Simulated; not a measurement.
## MoPd: the effect of functional

The system is MoPd.

```
CELL_PARAMETERS angstrom
2.77514 0.00000 0.00000
-1.38757 2.40335 0.00000
0.00000 0.00000 4.53572
ATOMIC_POSITIONS crystal
Pd 0.33333 0.66667 0.00000
Mo 0.66667 0.33333 0.50000
```

The cell comes from a database or a generator and needn't be the stable form of this composition.

The cell isn't the ideal one: volume scaled by 0.98.

Alike in all runs:

- Program: an electronic-structure code
- Task: single point
- Potentials or basis: built-in PAW
- k mesh: 11 × 11 × 6
- Occupations: fermi-dirac, width 0.05 eV
- Spin: no spin polarisation

```tsv
functional	cutoff	pressure (GPa)
LDA	420 eV (not typed: the program's choice for these potentials)	-11.3
PBEsol	420 eV (not typed: the program's choice for these potentials)	-6.2
r2SCAN	500 eV (not typed: the program's choice for these potentials)	?
```

**Question.** What does the run with functional r2SCAN give?

**Answer.** Pressure -1.8 GPa.

Caveats: the PAW data sets come from PBE, with cores solved anew for the run's functional, which leaves a small shift of forces and pressure.

Wall-clock times with 2 atoms in the input: LDA single point, 2.3 s; PBEsol single point, 3.9 s; r2SCAN single point, 6.5 s. They ran on one thread of Intel Xeon at 2.3 GHz. The times give a sense of scale, and aren't a controlled comparison. The hosts were shared, and the program was a development build.
